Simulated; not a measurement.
# AlAs (singlet): one geometry, many settings at distance Al1–As2 = 3.037 Å

What do other methods and options give for AlAs (singlet) at this geometry, and how long do they take?

The runs use an electronic-structure code, Gaussian basis; the settings change from run to run.

30 further runs of the same task are left out: 6 for a known fault of the program, 20 that didn't finish, 4 set aside as unsound or not needed.

## Step 1: The geometry

The geometry derives from a PBE0/def2-TZVP stationary point (not a proven minimum). One bond is set to the value named and the two fragments are kept rigid. No spin-orbit coupling is included. The filled d shell of As may be among the frozen orbitals whatever the setting's name suggests; the logs give the count.

2 atoms, charge 0, spin multiplicity 1.

Atoms are counted from 1 here; the program's logs count them from 0.

No contacts short enough for the rule that draws bonds.

Coordinates:

```xyz
2
charge 0, multiplicity 1
Al    0.0000    0.0000    0.0000
As    0.0000    0.0000    3.0370
```

## Step 2: NEVPT2(6,6)/cc-pVDZ

in.yaml reads:

```yaml
crystal:
  periodic: [false, false, false]
  atoms:
    - {symbol: Al, position_ang: [0.000000, 0.000000, 0.000000]}
    - {symbol: As, position_ang: [0.000000, 0.000000, 3.037000]}
basis:
  gaussian: {orbitals: cc-pVDZ}
hamiltonian: {pseudopotentials: {relativity: none}}
correlation: {method: sc_nevpt2, electrons: outside_noble_gas, active_space: {window: {electrons: 6, orbitals: 6}}}
output: {forces: true}
```

Launch:

```bash
$ dft run in.yaml --threads 1 --pin off --events-out ev --progress --plain --max-ram 2393MiB
```

Standard output (excerpt; [...] marks lines left out):

```text
Functional definition: HF
  name "HF"
  cite "Fock, Z. Phys. 61, 126 (1930) doi:10.1007/BF01340294"
  parent pbe
[...]
511 factors; integrals over basis functions are off by at most 8.8e-4 eV
[...]
mean field -67375.17630420 eV, -2475.9920606445 hartree, gradient 2.4e-6 eV, S^2 0.000000; 12 other end points of the search recorded, 0 dependent functions left out; unrestricted orbitals would lower it
reference -67375.17630420 eV, -2475.9920606445 hartree; 23, 23 occupied and 22, 22 virtual orbitals, 511 factors
state -67376.54514508 eV, -2476.0423646192 hartree
state -67376.54514508 eV, -2476.0423646192 hartree; corrected -67379.06144252 eV, -2476.1348368445 hartree
state -67376.48836822 eV, -2476.0402781081 hartree
state -67376.48836822 eV, -2476.0402781081 hartree; corrected -67378.97049911 eV, -2476.1314947359 hartree
state -67376.54514508 eV, -2476.0423646192 hartree; corrected -67379.06144252 eV, -2476.1348368445 hartree
[...]
Total energy: -67379.06144252 eV, -2476.1348368445 hartree
Atom 0 at     0.000000     0.000000     0.000000 Å, force    -0.000000     0.000000     1.403826 eV/Å
Atom 1 at     0.000000     0.000000     3.037000 Å, force     0.000000    -0.000000    -1.403826 eV/Å
Dipole moment:    -0.000000    -0.000000    -0.513708 e Å
```

Wall time 10 s (1 thread of Arm Neoverse V1, shared host).

From the report: 104 determinants; active occupations 1.96, 1.92, 1.07, 0.92, 0.07, 0.06.

## Step 3: CCSDT(Q)/B on RHF/cc-pVDZ

in.yaml reads:

```yaml
crystal:
  periodic: [false, false, false]
  atoms:
    - {symbol: Al, position_ang: [0.000000, 0.000000, 0.000000]}
    - {symbol: As, position_ang: [0.000000, 0.000000, 3.037000]}
basis:
  gaussian: {orbitals: cc-pVDZ}
magnetization: {spin_polarized: false}
correlation: {method: ccsdt_q_b, electrons: outside_noble_gas}
```

Launched as before.

Standard output (excerpt; [...] marks lines left out):

```text
Functional definition: HF
  name "HF"
  cite "Fock, Z. Phys. 61, 126 (1930) doi:10.1007/BF01340294"
  parent pbe
[...]
845 factors; integrals over basis functions are off by at most 2.2e-7 eV
[...]
mean field -67375.17630715 eV, -2475.9920607529 hartree, gradient 6.0e-6 eV, S^2 0.000000; 12 other end points of the search recorded, 0 dependent functions left out; unrestricted orbitals would lower it
[...]
determinant -67375.17630715 eV, -2475.9920607529 hartree, with singles and doubles -67379.39952827 eV, -2476.1472612667 hartree
determinant -67373.70652548 eV, -2475.9380472731 hartree, with singles and doubles -67378.36625826 eV, -2476.1092892941 hartree
[...]
unrestricted determinant -67376.49237718 eV, -2476.0404254346 hartree, S^2 1.0183
19 core orbitals not correlated: weight in the atoms' cores, before any rotation towards them, 1.000 or more for the frozen orbitals, at most 0.000 for the correlated occupied ones
reference -67375.17630715 eV, -2475.9920607529 hartree; 4, 4 occupied and 22, 22 virtual orbitals, 845 factors
second order -3.22750798 eV of doubles, -0.00000000 eV of singles
cycle   1  -3.82519373 eV  change   -6.0e-1 eV  update   1.1e-1
[...]
cycle  41  -4.61727428 eV  change    4.1e-7 eV  update   1.6e-7
perturbative correction -0.06110191 eV, -0.0022454539 hartree
WARN: these amplitudes may be one of several solutions (largest doubles amplitude 0.67, level shift 0.00 eV)
Total energy: -67379.85468334 eV, -2476.1639879067 hartree
```

It took 13 s on 1 thread of Arm Neoverse V1, shared host.

From the report: correlation -4.6784 eV; T1 0.028; largest double amplitude 0.67. The report flags that the cluster equations may have other roots.

## Step 4: BCCD(T) on UHF/cc-pVDZ

in.yaml reads:

```yaml
crystal:
  periodic: [false, false, false]
  atoms:
    - {symbol: Al, position_ang: [0.000000, 0.000000, 0.000000]}
    - {symbol: As, position_ang: [0.000000, 0.000000, 3.037000]}
basis:
  gaussian: {orbitals: cc-pVDZ}
magnetization: {spin_polarized: true, initial_magnetization: 0}
correlation: {method: bccd_t, electrons: valence}
```

Launched as before.

Standard output (excerpt; [...] marks lines left out):

```text
Functional definition: HF
  name "HF"
  cite "Fock, Z. Phys. 61, 126 (1930) doi:10.1007/BF01340294"
  parent pbe
[...]
511 factors; integrals over basis functions are off by at most 8.8e-4 eV
[...]
mean field -67376.49237035 eV, -2476.0404251835 hartree, gradient 2.6e-6 eV, S^2 1.018309; 24 other end points of the search recorded, 0 dependent functions left out
determinant -67376.49237035 eV, -2476.0404251835 hartree, with singles and doubles -67380.68636841 eV, -2476.1945517694 hartree
determinant -67375.91212988 eV, -2476.0191017397 hartree, with singles and doubles -67379.90521275 eV, -2476.1658448286 hartree
determinant -67375.76211232 eV, -2476.0135886961 hartree, with singles and doubles -67379.87274904 eV, -2476.1646518091 hartree
determinant -67375.73191102 eV, -2476.0124788188 hartree, with singles and doubles -67379.95992451 eV, -2476.1678554487 hartree
[...]
determinant -67373.84150192 eV, -2475.9430075656 hartree, with singles and doubles -67377.93311617 eV, -2476.0933716160 hartree
determinant -67373.70649582 eV, -2475.9380461829 hartree, with singles and doubles -67378.75739275 eV, -2476.1236632215 hartree
14 core orbitals not correlated: weight in the atoms' cores, before any rotation towards them, 1.000 or more for the frozen orbitals, at most 0.000 for the correlated occupied ones
reference -67376.49237035 eV, -2476.0404251835 hartree; 9, 9 occupied and 22, 22 virtual orbitals, 511 factors
second order -3.24859163 eV of doubles, -0.00000000 eV of singles
cycle   1  -4.18528039 eV  change    8.7e-3 eV  update   1.6e-2
[...]
cycle  11  -4.22037414 eV  change   -1.4e-5 eV  update   1.6e-5
perturbative correction -0.26044530 eV, -0.0095711883 hartree
WARN: the results are in doubt because among natural orbitals the method converges to other amplitudes
Total energy: -67380.97318979 eV, -2476.2050922607 hartree
In doubt: among natural orbitals the method converges to other amplitudes
```

Wall time 28 s (1 thread of Arm Neoverse V1, shared host).

From the report: ⟨S²⟩ of the determinant 1.018 (pure singlet: 0.00); correlation -4.4808 eV; largest double amplitude 0.18. The determinant is far from a pure spin state, so its energy mixes those of several spin states (harmless only where they are near-degenerate, as at dissociation). Mind the lines of doubt at the end of the log.

## Step 5: HF/def2-SVPD

in.yaml reads:

```yaml
crystal:
  periodic: [false, false, false]
  atoms:
    - {symbol: Al, position_ang: [0.000000, 0.000000, 0.000000]}
    - {symbol: As, position_ang: [0.000000, 0.000000, 3.037000]}
basis:
  gaussian: {orbitals: def2-SVPD, point_charges: [{charge: 0.50, position_ang: [4.061, -0.415, 0.412]}]}
magnetization: {spin_polarized: true, initial_magnetization: 0}
hamiltonian: {xc: hf}
output: {forces: true, orbitals: {seedname: orbitals}}
```

Same command.

Standard output (excerpt; [...] marks lines left out):

```text
Functional definition: HF
  name "HF"
  cite "Fock, Z. Phys. 61, 126 (1930) doi:10.1007/BF01340294"
  parent pbe
[...]
571 factors; integrals over basis functions are off by at most 5.4e-4 eV
[...]
mean field -67367.47317488 eV, -2475.7089758636 hartree, gradient 2.3e-10 eV, S^2 1.103078; 11 other end points of the search recorded, 0 dependent functions left out
[...]
reference -67367.47317488 eV, -2475.7089758636 hartree; 23, 23 occupied and 39, 39 virtual orbitals, 571 factors
Total energy: -67367.47317488 eV, -2475.7089758636 hartree
Atom 0 at     0.000000     0.000000     0.000000 Å, force    -0.068580     0.007008     1.614371 eV/Å
Atom 1 at     0.000000     0.000000     3.037000 Å, force     0.044379    -0.004535    -1.650015 eV/Å
Dipole moment:    -0.249878     0.025535    -0.595000 e Å
```

It took 19 s on 1 thread of Arm Neoverse V1, shared host.

From the report: ⟨S²⟩ of the determinant 1.103 (pure singlet: 0.00). The determinant is far from a pure spin state, so its energy mixes those of several spin states (harmless only where they are near-degenerate, as at dissociation).

## Step 6: BCCD/def2-SVP

in.yaml reads:

```yaml
crystal:
  periodic: [false, false, false]
  atoms:
    - {symbol: Al, position_ang: [0.000000, 0.000000, 0.000000]}
    - {symbol: As, position_ang: [0.000000, 0.000000, 3.037000]}
basis:
  gaussian: {orbitals: def2-SVP}
magnetization: {spin_polarized: true, initial_magnetization: 0}
hamiltonian: {xc: {name: PBE0}}
correlation: {method: bccd, electrons: outside_noble_gas, diis_vectors: 1}
output: {forces: true}
```

Same command.

Standard output (excerpt; [...] marks lines left out):

```text
Functional definition: PBE0
  name "PBE0"
  cite "Adamo & Barone, J. Chem. Phys. 110, 6158 (1999) doi:10.1063/1.478522"
  cite "Perdew, Burke & Ernzerhof, Phys. Rev. Lett. 77, 3865 (1996) doi:10.1103/PhysRevLett.77.3865"
  parent pbe
[...]
474 factors; integrals over basis functions are off by at most 7.2e-4 eV
[...]
mean field -67415.53072465 eV, -2477.4750582429 hartree, gradient 2.1e-6 eV, S^2 1.006356; 12 other end points of the search recorded, 0 dependent functions left out
19 core orbitals not correlated: weight in the atoms' cores, before any rotation towards them, 1.000 or more for the frozen orbitals, at most 0.000 for the correlated occupied ones
reference -67367.08846753 eV, -2475.6948381290 hartree; 4, 4 occupied and 27, 27 virtual orbitals, 474 factors
second order -3.03524723 eV of doubles, -0.14915233 eV of singles
cycle   1  -3.61194955 eV  change   -4.3e-1 eV  update   8.9e-2
[...]
cycle  67  -4.00084728 eV  change   -1.5e-7 eV  update   3.0e-7
WARN: the results are in doubt because among natural orbitals the method converges to other amplitudes
[...]
Total energy: -67371.08931481 eV, -2475.8418665546 hartree
Atom 0 at     0.000000     0.000000     0.000000 Å, force     0.000000     0.000000     1.443982 eV/Å
Atom 1 at     0.000000     0.000000     3.037000 Å, force     0.000000    -0.000000    -1.443982 eV/Å
Dipole moment:     0.000000    -0.000000    -0.565644 e Å
In doubt: among natural orbitals the method converges to other amplitudes
```

Run time: 19 s. Hardware: 1 thread of Arm Neoverse V1, shared host.

From the report: ⟨S²⟩ of the determinant 1.006 (pure singlet: 0.00); correlation -4.0008 eV; largest double amplitude 0.19. The determinant is far from a pure spin state, so its energy mixes those of several spin states (harmless only where they are near-degenerate, as at dissociation). Mind the lines of doubt at the end of the log.

## Step 7: The runs in one table

 † marks a result that the program doubts.

```tsv
level	correlated	functions	energy (eV)	time
NEVPT2(6,6)/cc-pVDZ	outside noble gas	45	-67379.0614	10 s
CCSDT(Q)/B on RHF/cc-pVDZ †	outside noble gas	45	-67379.8547	13 s
BCCD(T) on UHF/cc-pVDZ †	valence	45	-67380.9732	28 s
HF/def2-SVPD (beside a point charge)		62	-67367.4732	19 s
BCCD/def2-SVP (on PBE0 orbitals) †	outside noble gas	50	-67371.0893	19 s
```

## Step 8: Summary of results

| quantity | value |
| --- | --- |
| runs | 5 |
| quickest | NEVPT2(6,6)/cc-pVDZ, 10 s |
| slowest | BCCD(T) on UHF/cc-pVDZ †, 28 s |

**Reading.** Total energies in different bases, with other cores or another treatment of relativity can't be set against each other. BCCD(T) on UHF/cc-pVDZ † took 3 times as long as NEVPT2(6,6)/cc-pVDZ; the jobs differ in more than the method.
